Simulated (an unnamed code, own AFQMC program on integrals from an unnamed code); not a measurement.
**CHGe (doublet): AFQMC on the coupled-cluster ladder at scale of all distances = 1.974, cc-pVDZ**

Aim: compute CHGe (doublet) with auxiliary-field quantum Monte Carlo on the same integrals as coupled cluster, and set the energies side by side.

Method: cc-pVDZ, frozen cores; program: unnamed code, Gaussian basis, and an in-house AFQMC program on its integrals; all values are calculated.

To be run: PBE (unrestricted); r2SCAN (unrestricted); PBE0 (unrestricted); B3LYP (unrestricted); wB97M-V (unrestricted); B2PLYP (unrestricted); CCSD(T) on UHF; CCSDT(Q) on UHF; Phaseless AFQMC, CISD trial on UHF; Phaseless AFQMC, single-determinant trial on UHF; Phaseless AFQMC, CISD trial on UHF.

12 further runs of the same task are left out: 12 that didn't finish.

## (1) What is computed

The geometry derives from a PBE0/def2-TZVP stationary point (not a proven minimum). All distances are scaled together. No spin-orbit coupling is included. The filled d shell of Ge may be among the frozen orbitals whatever the setting's name suggests; the logs give the count.

3 atoms, charge 0, spin multiplicity 2.

Atoms are counted from 1 here; the program's logs count them from 0.

No contacts short enough for the rule that draws bonds.

## (2) PBE (unrestricted)

in.yaml

```yaml
crystal:
  periodic: [false, false, false]
  atoms:
    - {symbol: Ge, position_ang: [0.000000, 0.000000, 0.158443]}
    - {symbol: C, position_ang: [0.000000, 0.000000, -3.359434]}
    - {symbol: H, position_ang: [0.000000, 0.000000, 3.200991]}
basis:
  gaussian: {orbitals: cc-pVDZ}
magnetization: {spin_polarized: true, initial_magnetization: 1}
hamiltonian: {xc: {name: PBE}}
output: {orbitals: {seedname: orbitals}}
```

Run with:

```console
$ dft run in.yaml --threads 1 --pin off --events-out ev --progress --plain --max-ram 1382MiB
```

Standard output, shortened:

```text
Functional definition: PBE
  name "PBE"
  cite "Perdew, Burke & Ernzerhof, Phys. Rev. Lett. 77, 3865 (1996) doi:10.1103/PhysRevLett.77.3865"
  parent pbe
[...]
506 factors; integrals over basis functions are off by at most 4.6e-4 eV
[...]
mean field -57549.01924929 eV, -2114.8874492852 hartree, gradient 1.0e-6 eV, S^2 2.452719; 34 other end points of the search recorded, 0 dependent functions left out
reference -57549.01928262 eV, -2114.8874505098 hartree; 20, 19 occupied and 26, 27 virtual orbitals, 506 factors
Total energy: -57549.01928262 eV, -2114.8874505098 hartree
```

Wall time 15 s (1 thread of Intel Xeon 6975P-C (Granite Rapids), shared host).

From the report: ⟨S²⟩ of the determinant 2.453 (pure doublet: 0.75). The determinant is far from a pure spin state, so its energy mixes those of several spin states (harmless only where they are near-degenerate, as at dissociation).

## (3) r2SCAN (unrestricted)

in.yaml, as its differences from that of step 2:

```diff
@@ -9,3 +9,2 @@
 magnetization: {spin_polarized: true, initial_magnetization: 1}
-hamiltonian: {xc: {name: PBE}}
-output: {orbitals: {seedname: orbitals}}
+hamiltonian: {xc: {name: r2SCAN}}
```

Launched as before.

Standard output, shortened:

```text
Functional definition: r2SCAN
  name "r2SCAN"
  cite "Furness, Kaplan, Ning, Perdew & Sun, J. Phys. Chem. Lett. 11, 8208 (2020) doi:10.1021/acs.jpclett.0c02405"
  cite "Furness, Kaplan, Ning, Perdew & Sun, J. Phys. Chem. Lett. 11, 9248 (2020) doi:10.1021/acs.jpclett.0c03077"
  parent r2scan
[...]
506 factors; integrals over basis functions are off by at most 4.6e-4 eV
[...]
mean field -57558.14310586 eV, -2115.2227448299 hartree, gradient 3.5e-6 eV, S^2 2.455174; 36 other end points of the search recorded, 0 dependent functions left out
reference -57558.14311666 eV, -2115.2227452267 hartree; 20, 19 occupied and 26, 27 virtual orbitals, 506 factors
Total energy: -57558.14311666 eV, -2115.2227452267 hartree
```

Wall time 63 s (1 thread of Intel Xeon 6975P-C (Granite Rapids), shared host).

From the report: ⟨S²⟩ of the determinant 2.455 (pure doublet: 0.75). The determinant is far from a pure spin state, so its energy mixes those of several spin states (harmless only where they are near-degenerate, as at dissociation).

## (4) PBE0 (unrestricted)

in.yaml, as its differences from that of step 3:

```diff
@@ -9,2 +9,3 @@
 magnetization: {spin_polarized: true, initial_magnetization: 1}
-hamiltonian: {xc: {name: r2SCAN}}
+hamiltonian: {xc: {name: PBE0}}
+output: {orbitals: {seedname: orbitals}}
```

Launched as before.

Standard output, shortened:

```text
Functional definition: PBE0
  name "PBE0"
  cite "Adamo & Barone, J. Chem. Phys. 110, 6158 (1999) doi:10.1063/1.478522"
  cite "Perdew, Burke & Ernzerhof, Phys. Rev. Lett. 77, 3865 (1996) doi:10.1103/PhysRevLett.77.3865"
  parent pbe
[...]
506 factors; integrals over basis functions are off by at most 4.6e-4 eV
[...]
mean field -57550.55777292 eV, -2114.9439889858 hartree, gradient 4.5e-6 eV, S^2 2.459119; 37 other end points of the search recorded, 0 dependent functions left out
reference -57550.55779890 eV, -2114.9439899403 hartree; 20, 19 occupied and 26, 27 virtual orbitals, 506 factors
Total energy: -57550.55779890 eV, -2114.9439899403 hartree
```

It took 26 s on 1 thread of Intel Xeon 6975P-C (Granite Rapids), shared host.

From the report: ⟨S²⟩ of the determinant 2.459 (pure doublet: 0.75). The determinant is far from a pure spin state, so its energy mixes those of several spin states (harmless only where they are near-degenerate, as at dissociation).

## (5) B3LYP (unrestricted)

in.yaml, as its differences from that of step 4:

```diff
@@ -9,3 +9,2 @@
 magnetization: {spin_polarized: true, initial_magnetization: 1}
-hamiltonian: {xc: {name: PBE0}}
-output: {orbitals: {seedname: orbitals}}
+hamiltonian: {xc: {name: B3LYP}}
```

Launched as before.

Standard output, shortened:

```text
Functional definition: B3LYP
  name "B3LYP"
  cite "Stephens, Devlin, Chabalowski & Frisch, J. Phys. Chem. 98, 11623 (1994) doi:10.1021/j100096a001"
  cite "Becke, Phys. Rev. A 38, 3098 (1988) doi:10.1103/PhysRevA.38.3098"
  cite "Lee, Yang & Parr, Phys. Rev. B 37, 785 (1988) doi:10.1103/PhysRevB.37.785"
  cite "Vosko, Wilk & Nusair, Can. J. Phys. 58, 1200 (1980) doi:10.1139/p80-159"
[...]
506 factors; integrals over basis functions are off by at most 4.6e-4 eV
[...]
mean field -57560.60794317 eV, -2115.3133259303 hartree, gradient 1.9e-6 eV, S^2 2.309901; 43 other end points of the search recorded, 0 dependent functions left out
reference -57560.60816930 eV, -2115.3133342401 hartree; 20, 19 occupied and 26, 27 virtual orbitals, 506 factors
Total energy: -57560.60816930 eV, -2115.3133342401 hartree
```

Wall time 27 s (1 thread of Intel Xeon 6975P-C (Granite Rapids), shared host).

From the report: ⟨S²⟩ of the determinant 2.310 (pure doublet: 0.75). The determinant is far from a pure spin state, so its energy mixes those of several spin states (harmless only where they are near-degenerate, as at dissociation).

## (6) wB97M-V (unrestricted)

in.yaml, as its differences from that of step 5:

```diff
@@ -9,2 +9,3 @@
 magnetization: {spin_polarized: true, initial_magnetization: 1}
-hamiltonian: {xc: {name: B3LYP}}
+hamiltonian: {xc: {name: wB97M-V}}
+output: {orbitals: {seedname: orbitals}}
```

The command is unchanged.

Standard output, shortened:

```text
Functional definition: wB97M-V
  name "wB97M-V"
  cite "Mardirossian & Head-Gordon, J. Chem. Phys. 144, 214110 (2016) doi:10.1063/1.4952647"
  cite "Becke, J. Chem. Phys. 107, 8554 (1997) doi:10.1063/1.475007"
  cite "Vydrov & Van Voorhis, J. Chem. Phys. 133, 244103 (2010) doi:10.1063/1.3521275"
  # Of w^i u^j: cxij and so on, Table III.
[...]
  gx(w, u) = 1 - cx + cx01*u + cx10*w
  gss(w, u) = css00 + css04*u^4 + css10*w + css20*w^2 + css43*w^4*u^3
  gos(w, u) = cos00 + cos10*w + (cos20 + cos21*u)*w^2 + (cos60 + cos61*u)*w^6
[...]
      + integral(e_c_pw_mod_opposite_spin*gos(b97_w_opposite, b97_u_opposite)) + vv10(b, c)
506 factors; integrals over basis functions are off by at most 4.6e-4 eV
141 factors; integrals over basis functions are off by at most 4.9e-5 eV
[...]
mean field -57555.49535721 eV, -2115.1254418616 hartree, gradient 1.1e-6 eV, S^2 2.416763; 22 other end points of the search recorded, 0 dependent functions left out
reference -57555.49539146 eV, -2115.1254431201 hartree; 20, 19 occupied and 26, 27 virtual orbitals, 506 factors
Total energy: -57555.49539146 eV, -2115.1254431201 hartree
```

Run time: 66 s. Hardware: 1 thread of Intel Xeon 6975P-C (Granite Rapids), shared host.

From the report: ⟨S²⟩ of the determinant 2.417 (pure doublet: 0.75). The determinant is far from a pure spin state, so its energy mixes those of several spin states (harmless only where they are near-degenerate, as at dissociation).

## (7) B2PLYP (unrestricted)

in.yaml, as its differences from that of step 6:

```diff
@@ -9,3 +9,3 @@
 magnetization: {spin_polarized: true, initial_magnetization: 1}
-hamiltonian: {xc: {name: wB97M-V}}
-output: {orbitals: {seedname: orbitals}}
+hamiltonian: {xc: {name: B2PLYP}}
+correlation: {electrons: outside_noble_gas}
```

The command is unchanged.

Standard output, shortened:

```text
Functional definition: B2PLYP
  name "B2PLYP"
  cite "Grimme, J. Chem. Phys. 124, 034108 (2006) doi:10.1063/1.2148954"
  cite "Becke, Phys. Rev. A 38, 3098 (1988) doi:10.1103/PhysRevA.38.3098"
  cite "Lee, Yang & Parr, Phys. Rev. B 37, 785 (1988) doi:10.1103/PhysRevB.37.785"
[...]
506 factors; integrals over basis functions are off by at most 4.6e-4 eV
[...]
mean field -57545.88045986 eV, -2114.7721009013 hartree, gradient 5.4e-6 eV, S^2 2.514951; 28 other end points of the search recorded, 0 dependent functions left out
15 core orbitals not correlated: weight in the atoms' cores, before any rotation towards them, 1.000 or more for the frozen orbitals, at most 0.000 for the correlated occupied ones
reference -57545.88060249 eV, -2114.7721061427 hartree; 5, 4 occupied and 26, 27 virtual orbitals, 506 factors
second order -3.38953546 eV of doubles, -0.00000000 eV of singles
Total energy: -57546.79577707 eV, -2114.8057381880 hartree
```

It took 34 s on 1 thread of Intel Xeon 6975P-C (Granite Rapids), shared host.

From the report: ⟨S²⟩ of the determinant 2.515 (pure doublet: 0.75). The determinant is far from a pure spin state, so its energy mixes those of several spin states (harmless only where they are near-degenerate, as at dissociation).

## (8) CCSD(T) on UHF

in.yaml, as its differences from that of step 7:

```diff
@@ -9,3 +9,2 @@
 magnetization: {spin_polarized: true, initial_magnetization: 1}
-hamiltonian: {xc: {name: B2PLYP}}
-correlation: {electrons: outside_noble_gas}
+correlation: {method: ccsd_t, electrons: outside_noble_gas, hamiltonian_folder: ham}
```

Same command.

Standard output, shortened:

```text
Functional definition: HF
  name "HF"
  cite "Fock, Z. Phys. 61, 126 (1930) doi:10.1007/BF01340294"
  parent pbe
[...]
506 factors; integrals over basis functions are off by at most 4.6e-4 eV
[...]
mean field -57510.74268974 eV, -2113.4808116663 hartree, gradient 9.0e-7 eV, S^2 2.676301; 67 other end points of the search recorded, 0 dependent functions left out
determinant -57510.74268974 eV, -2113.4808116663 hartree, with singles and doubles -57514.38824244 eV, -2113.6147832572 hartree
determinant -57510.71714041 eV, -2113.4798727461 hartree, with singles and doubles -57514.39455614 eV, -2113.6150152812 hartree
determinant -57510.70788191 eV, -2113.4795325024 hartree, with singles and doubles -57514.26504632 eV, -2113.6102558831 hartree
determinant -57510.69895705 eV, -2113.4792045196 hartree, with singles and doubles -57514.37900349 eV, -2113.6144437321 hartree
[...]
determinant -57510.10242853 eV, -2113.4572825009 hartree, with singles and doubles -57513.99677176 eV, -2113.6003969752 hartree
determinant -57509.08157538 eV, -2113.4197668395 hartree, with singles and doubles -57514.29460913 eV, -2113.6113422963 hartree
determinant -57505.11829258 eV, -2113.2741188831 hartree, with singles and doubles -57511.45100835 eV, -2113.5068418953 hartree
15 core orbitals not correlated: weight in the atoms' cores, before any rotation towards them, 1.000 or more for the frozen orbitals, at most 0.000 for the correlated occupied ones
reference -57510.74268974 eV, -2113.4808116663 hartree; 5, 4 occupied and 26, 27 virtual orbitals, 506 factors
second order -2.58668563 eV of doubles, -0.00000000 eV of singles
cycle   1  -3.68665249 eV  change   -2.0e-6 eV  update   4.6e-6
[...]
cycle   5  -3.68664460 eV  change    2.0e-6 eV  update   2.0e-6
perturbative correction -0.08082416 eV, -0.0029702329 hartree
Total energy: -57514.51015849 eV, -2113.6192635893 hartree
```

Run time: 28 s. Hardware: 1 thread of Intel Xeon 6975P-C (Granite Rapids), shared host.

From the report: ⟨S²⟩ of the determinant 2.676 (pure doublet: 0.75); correlation -3.7675 eV; T1 0.033; largest double amplitude 0.11. The determinant is far from a pure spin state, so its energy mixes those of several spin states (harmless only where they are near-degenerate, as at dissociation).

This run also writes the integrals to the folder ham.

(Continued in part 2 of 2.)
